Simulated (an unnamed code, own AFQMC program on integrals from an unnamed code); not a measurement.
# The boron atom (doublet): AFQMC on the coupled-cluster ladder, cc-pVTZ

Aim: compute the boron atom (doublet) with auxiliary-field quantum Monte Carlo on the same integrals as coupled cluster, and set the energies side by side.

Method: cc-pVTZ, frozen cores; program: unnamed code, Gaussian basis, and an in-house AFQMC program on its integrals; all values are calculated.

The runs, in order: Full CI; PBE (unrestricted); r2SCAN (unrestricted); PBE0 (unrestricted); B3LYP (unrestricted); wB97M-V (unrestricted); B2PLYP (unrestricted); CCSD(T) on UHF; Full CI; Full CI (quartet); Phaseless AFQMC, CISD trial on UHF; Phaseless AFQMC, single-determinant trial on UHF; Free-projection AFQMC, CISD trial on UHF.

### 1 The atom

A free atom, in its lowest state of this spin that the program finds.

1 atom, charge 0, spin multiplicity 2.

### 2 Full CI

in.yaml

```yaml
crystal:
  periodic: [false, false, false]
  atoms:
    - {symbol: B, position_ang: [0.000000, 0.000000, 0.000000]}
basis:
  gaussian: {orbitals: cc-pVTZ}
magnetization: {spin_polarized: false, initial_magnetization: 1}
correlation: {method: fci, electrons: outside_noble_gas}
```

Started as:

```console
$ dft run in.yaml --threads 1 --pin off --events-out ev --progress --plain --max-ram 15360MiB --backend cuda --devices 0, --max-vram 18GiB
```

Standard output:

```text
Functional definition: HF
  name "HF"
  cite "Fock, Z. Phys. 61, 126 (1930) doi:10.1007/BF01340294"
  parent pbe
  exchange = exact_x
  correlation = 0
275 factors; integrals over basis functions are off by at most 3.3e-8 eV
mean field evaluation 1: about -667.0216 eV, gradient 3.9e0 eV
mean field evaluation 2: about -667.0216 eV, gradient 3.9e0 eV
mean field evaluation 4: about -667.4405 eV, gradient 8.1e-1 eV
mean field evaluation 8: about -667.4449 eV, gradient 4.9e-4 eV
mean field evaluation 16: about -667.4449 eV, gradient 5.1e-7 eV
mean field -667.44487018 eV, -24.5281465687 hartree, gradient 5.1e-6 eV, S^2 0.750000; 3 other end points of the search recorded, 0 dependent functions left out
mean field evaluation 32: about -667.1688 eV, gradient 4.5e0 eV
1 core orbitals not correlated: weight in the atoms' cores, before any rotation towards them, 1.000 or more for the frozen orbitals, at most 0.000 for the correlated occupied ones
reference -667.44487018 eV, -24.5281465687 hartree; 2, 1 occupied and 27, 28 virtual orbitals, 275 factors
state -669.35907587 eV, -24.5984923304 hartree
Total energy: -669.35907587 eV, -24.5984923304 hartree
```

It took 4.4 s on 1 × NVIDIA H100 80GB HBM3 with 1 thread of AMD EPYC 7R13 (Zen 3), shared host.

From the report: 1,499 determinants, symmetry B3u.

### 3 PBE (unrestricted)

in.yaml

```yaml
crystal:
  periodic: [false, false, false]
  atoms:
    - {symbol: B, position_ang: [0.000000, 0.000000, 0.000000]}
basis:
  gaussian: {orbitals: cc-pVTZ}
magnetization: {spin_polarized: true, initial_magnetization: 1}
hamiltonian: {xc: {name: PBE}}
output: {orbitals: {seedname: orbitals}}
```

Started as:

```console
$ dft run in.yaml --threads 1 --pin off --events-out ev --progress --plain --max-ram 5120MiB --backend cpu
```

Standard output:

```text
Functional definition: PBE
  name "PBE"
  cite "Perdew, Burke & Ernzerhof, Phys. Rev. Lett. 77, 3865 (1996) doi:10.1103/PhysRevLett.77.3865"
  parent pbe
  parameter kappa = 0.804
  parameter beta = 0.06672455060314922
  exchange = pbe_x(kappa = kappa, mu = beta*pi^2/3)
  correlation = pbe_c(beta = beta)
212 factors; their error is unknown
mean field evaluation 1: about -669.5737 eV, gradient 3.2e0 eV
mean field evaluation 2: about -669.6545 eV, gradient 1.4e0 eV
mean field evaluation 4: about -669.6726 eV, gradient 1.6e-2 eV
mean field evaluation 8: about -669.6684 eV, gradient 4.4e-4 eV
mean field evaluation 16: about -669.6684 eV, gradient 1.8e-5 eV
mean field -669.66844107 eV, -24.6098612916 hartree, gradient 1.0e-5 eV, S^2 0.753169; 1 other end points of the search recorded, 0 dependent functions left out
reference -669.66846573 eV, -24.6098621981 hartree; 3, 2 occupied and 27, 28 virtual orbitals, 212 factors
Total energy: -669.66846573 eV, -24.6098621981 hartree
```

Run time: 0.5 s. Hardware: 1 thread of AMD EPYC 7R13 (Zen 3), shared host.

From the report: ⟨S²⟩ of the determinant 0.753 (pure doublet: 0.75).

### 4 r2SCAN (unrestricted)

in.yaml: that of step 3 with these lines changed.

```diff
@@ -7,3 +7,2 @@
 magnetization: {spin_polarized: true, initial_magnetization: 1}
-hamiltonian: {xc: {name: PBE}}
-output: {orbitals: {seedname: orbitals}}
+hamiltonian: {xc: {name: r2SCAN}}
```

Same command.

Standard output:

```text
Functional definition: r2SCAN
  name "r2SCAN"
  cite "Furness, Kaplan, Ning, Perdew & Sun, J. Phys. Chem. Lett. 11, 8208 (2020) doi:10.1021/acs.jpclett.0c02405"
  cite "Furness, Kaplan, Ning, Perdew & Sun, J. Phys. Chem. Lett. 11, 9248 (2020) doi:10.1021/acs.jpclett.0c03077"
  parent r2scan
  parameter k0 = 0.174
  parameter k1 = 0.065
  parameter a1 = 4.9479
  exchange = r2scan_x(k0 = k0, k1 = k1, a1 = a1)
  correlation = r2scan_c
212 factors; their error is unknown
mean field evaluation 1: about -670.3024 eV, gradient 3.4e0 eV
mean field evaluation 2: about -670.3918 eV, gradient 8.0e-1 eV
mean field evaluation 4: about -670.3978 eV, gradient 1.3e-2 eV
mean field evaluation 8: about -670.3934 eV, gradient 1.5e-3 eV
mean field evaluation 16: about -670.3934 eV, gradient 9.7e-2 eV
mean field evaluation 32: about -670.3934 eV, gradient 1.6e-5 eV
mean field -670.39343364 eV, -24.6365042772 hartree, gradient 1.6e-5 eV, S^2 0.757381; 2 other end points of the search recorded, 0 dependent functions left out
reference -670.39344329 eV, -24.6365046319 hartree; 3, 2 occupied and 27, 28 virtual orbitals, 212 factors
Total energy: -670.39344329 eV, -24.6365046319 hartree
```

Wall time 1.1 s (1 thread of AMD EPYC 7R13 (Zen 3), shared host).

From the report: ⟨S²⟩ of the determinant 0.757 (pure doublet: 0.75).

### 5 PBE0 (unrestricted)

in.yaml: that of step 4 with these lines changed.

```diff
@@ -7,2 +7,3 @@
 magnetization: {spin_polarized: true, initial_magnetization: 1}
-hamiltonian: {xc: {name: r2SCAN}}
+hamiltonian: {xc: {name: PBE0}}
+output: {orbitals: {seedname: orbitals}}
```

Same command.

Standard output:

```text
Functional definition: PBE0
  name "PBE0"
  cite "Adamo & Barone, J. Chem. Phys. 110, 6158 (1999) doi:10.1063/1.478522"
  cite "Perdew, Burke & Ernzerhof, Phys. Rev. Lett. 77, 3865 (1996) doi:10.1103/PhysRevLett.77.3865"
  parent pbe
  parameter a = 0.25
  parameter kappa = 0.804
  parameter beta = 0.06672455060314922
  exchange = (1 - a)*pbe_x(kappa = kappa, mu = beta*pi^2/3) + a*exact_x
  correlation = pbe_c(beta = beta)
212 factors; their error is unknown
mean field evaluation 1: about -669.8235 eV, gradient 2.7e0 eV
mean field evaluation 2: about -669.8893 eV, gradient 5.9e-1 eV
mean field evaluation 4: about -669.8932 eV, gradient 8.4e-3 eV
mean field evaluation 8: about -669.8916 eV, gradient 7.1e-4 eV
mean field -669.89161321 eV, -24.6180627167 hartree, gradient 4.1e-6 eV, S^2 0.754106; 0 other end points of the search recorded, 0 dependent functions left out
reference -669.89163174 eV, -24.6180633974 hartree; 3, 2 occupied and 27, 28 virtual orbitals, 212 factors
Total energy: -669.89163174 eV, -24.6180633974 hartree
```

Run time: 0.4 s. Hardware: 1 thread of AMD EPYC 7R13 (Zen 3), shared host.

From the report: ⟨S²⟩ of the determinant 0.754 (pure doublet: 0.75).

### 6 B3LYP (unrestricted)

in.yaml: that of step 5 with these lines changed.

```diff
@@ -7,3 +7,2 @@
 magnetization: {spin_polarized: true, initial_magnetization: 1}
-hamiltonian: {xc: {name: PBE0}}
-output: {orbitals: {seedname: orbitals}}
+hamiltonian: {xc: {name: B3LYP}}
```

Launched as before.

Standard output:

```text
Functional definition: B3LYP
  name "B3LYP"
  cite "Stephens, Devlin, Chabalowski & Frisch, J. Phys. Chem. 98, 11623 (1994) doi:10.1021/j100096a001"
  cite "Becke, Phys. Rev. A 38, 3098 (1988) doi:10.1103/PhysRevA.38.3098"
  cite "Lee, Yang & Parr, Phys. Rev. B 37, 785 (1988) doi:10.1103/PhysRevB.37.785"
  cite "Vosko, Wilk & Nusair, Can. J. Phys. 58, 1200 (1980) doi:10.1139/p80-159"
  parameter a0 = 0.2
  parameter ax = 0.72
  parameter ac = 0.81
  exchange = (1 - a0 - ax)*slater_x + ax*b88_x + a0*exact_x
  correlation = (1 - ac)*vwn_rpa_c + ac*lyp_c
212 factors; their error is unknown
mean field evaluation 1: about -671.0675 eV, gradient 2.8e0 eV
mean field evaluation 2: about -671.1321 eV, gradient 7.1e-1 eV
mean field evaluation 4: about -671.1370 eV, gradient 7.9e-3 eV
mean field evaluation 8: about -671.1349 eV, gradient 4.2e-4 eV
mean field -671.13488497 eV, -24.6637521110 hartree, gradient 3.2e-5 eV, S^2 0.753345; 0 other end points of the search recorded, 0 dependent functions left out
reference -671.13503141 eV, -24.6637574926 hartree; 3, 2 occupied and 27, 28 virtual orbitals, 212 factors
Total energy: -671.13503141 eV, -24.6637574926 hartree
```

It took 0.33 s on 1 thread of AMD EPYC 7R13 (Zen 3), shared host.

From the report: ⟨S²⟩ of the determinant 0.753 (pure doublet: 0.75).

### 7 wB97M-V (unrestricted)

in.yaml: that of step 6 with these lines changed.

```diff
@@ -7,2 +7,3 @@
 magnetization: {spin_polarized: true, initial_magnetization: 1}
-hamiltonian: {xc: {name: B3LYP}}
+hamiltonian: {xc: {name: wB97M-V}}
+output: {orbitals: {seedname: orbitals}}
```

The command is unchanged.

Standard output, shortened:

```text
Functional definition: wB97M-V
  name "wB97M-V"
  cite "Mardirossian & Head-Gordon, J. Chem. Phys. 144, 214110 (2016) doi:10.1063/1.4952647"
  cite "Becke, J. Chem. Phys. 107, 8554 (1997) doi:10.1063/1.475007"
  cite "Vydrov & Van Voorhis, J. Chem. Phys. 133, 244103 (2010) doi:10.1063/1.3521275"
  # Of w^i u^j: cxij and so on, Table III.
[...]
  gx(w, u) = 1 - cx + cx01*u + cx10*w
  gss(w, u) = css00 + css04*u^4 + css10*w + css20*w^2 + css43*w^4*u^3
  gos(w, u) = cos00 + cos10*w + (cos20 + cos21*u)*w^2 + (cos60 + cos61*u)*w^6
[...]
      + integral(e_c_pw_mod_opposite_spin*gos(b97_w_opposite, b97_u_opposite)) + vv10(b, c)
212 factors; their error is unknown
39 factors; integrals over basis functions are off by at most 1.6e-4 eV
[...]
mean field -670.75041028 eV, -24.6496229270 hartree, gradient 5.4e-5 eV, S^2 0.750851; 0 other end points of the search recorded, 0 dependent functions left out
reference -670.75043639 eV, -24.6496238863 hartree; 3, 2 occupied and 27, 28 virtual orbitals, 212 factors
Total energy: -670.75043639 eV, -24.6496238863 hartree
```

It took 0.78 s on 1 thread of AMD EPYC 7R13 (Zen 3), shared host.

From the report: ⟨S²⟩ of the determinant 0.751 (pure doublet: 0.75).

### 8 B2PLYP (unrestricted)

in.yaml

```yaml
crystal:
  periodic: [false, false, false]
  atoms:
    - {symbol: B, position_ang: [0.000000, 0.000000, 0.000000]}
basis:
  gaussian: {orbitals: cc-pVTZ}
magnetization: {spin_polarized: true, initial_magnetization: 1}
hamiltonian: {xc: {name: B2PLYP}}
correlation: {electrons: outside_noble_gas}
```

The command is unchanged.

Standard output, shortened:

```text
Functional definition: B2PLYP
  name "B2PLYP"
  cite "Grimme, J. Chem. Phys. 124, 034108 (2006) doi:10.1063/1.2148954"
  cite "Becke, Phys. Rev. A 38, 3098 (1988) doi:10.1103/PhysRevA.38.3098"
  cite "Lee, Yang & Parr, Phys. Rev. B 37, 785 (1988) doi:10.1103/PhysRevB.37.785"
[...]
175 factors; integrals over basis functions are off by at most 1.5e-4 eV
[...]
mean field -669.93847247 eV, -24.6197847628 hartree, gradient 3.8e-6 eV, S^2 0.755481; 0 other end points of the search recorded, 0 dependent functions left out
1 core orbitals not correlated: weight in the atoms' cores, before any rotation towards them, 1.000 or more for the frozen orbitals, at most 0.000 for the correlated occupied ones
reference -669.93856508 eV, -24.6197881661 hartree; 2, 1 occupied and 27, 28 virtual orbitals, 175 factors
second order -1.57004948 eV of doubles, -0.00000000 eV of singles
Total energy: -670.36247844 eV, -24.6353666947 hartree
```

Wall time 0.33 s (1 thread of AMD EPYC 7R13 (Zen 3), shared host).

From the report: ⟨S²⟩ of the determinant 0.755 (pure doublet: 0.75).

### 9 CCSD(T) on UHF

in.yaml

```yaml
crystal:
  periodic: [false, false, false]
  atoms:
    - {symbol: B, position_ang: [0.000000, 0.000000, 0.000000]}
basis:
  gaussian: {orbitals: cc-pVTZ}
magnetization: {spin_polarized: true, initial_magnetization: 1}
correlation: {method: ccsd_t, electrons: outside_noble_gas, hamiltonian_folder: ham}
```

Started as:

```console
$ dft run in.yaml --threads 1 --pin off --events-out ev --progress --plain --max-ram 15360MiB --backend cuda --devices 0, --max-vram 18GiB
```

Standard output, shortened:

```text
Functional definition: HF
  name "HF"
  cite "Fock, Z. Phys. 61, 126 (1930) doi:10.1007/BF01340294"
  parent pbe
[...]
175 factors; integrals over basis functions are off by at most 1.5e-4 eV
[...]
mean field -667.55157101 eV, -24.5320677518 hartree, gradient 2.0e-6 eV, S^2 0.760383; 6 other end points of the search recorded, 0 dependent functions left out
1 core orbitals not correlated: weight in the atoms' cores, before any rotation towards them, 1.000 or more for the frozen orbitals, at most 0.000 for the correlated occupied ones
reference -667.55157101 eV, -24.5320677518 hartree; 2, 1 occupied and 27, 28 virtual orbitals, 175 factors
second order -1.19950085 eV of doubles, -0.00000000 eV of singles
cycle   1  -1.51849620 eV  change   -3.2e-1 eV  update   6.0e-2
[...]
cycle   9  -1.76106537 eV  change   -3.4e-7 eV  update   6.8e-7
perturbative correction -0.03578305 eV, -0.0013150029 hartree
Total energy: -669.34841943 eV, -24.5981007134 hartree
```

Run time: 3.9 s. Hardware: 1 × NVIDIA H100 80GB HBM3 with 1 thread of AMD EPYC 7R13 (Zen 3), shared host.

From the report: ⟨S²⟩ of the determinant 0.760 (pure doublet: 0.75); correlation -1.7968 eV; T1 0.013; largest double amplitude 0.12.

This run also writes the integrals to the folder ham.

### 10 Full CI

in.yaml

```yaml
hamiltonian:
  integrals:
    folder: ../ham
correlation: {method: fci}
```

Launched as before.

Standard output:

```text
Functional definition: HF
  name "HF"
  cite "Fock, Z. Phys. 61, 126 (1930) doi:10.1007/BF01340294"
  parent pbe
  exchange = exact_x
  correlation = 0
reference -667.55157101 eV, -24.5320677518 hartree; 2, 1 occupied and 27, 28 virtual orbitals, 175 factors
state -669.35983862 eV, -24.5985203607 hartree
Total energy: -669.35983862 eV, -24.5985203607 hartree
```

Wall time 2.4 s (1 × NVIDIA H100 80GB HBM3 with 1 thread of AMD EPYC 7R13 (Zen 3), shared host).

From the report: 1,499 determinants.

(Continued in part 2 of 2.)
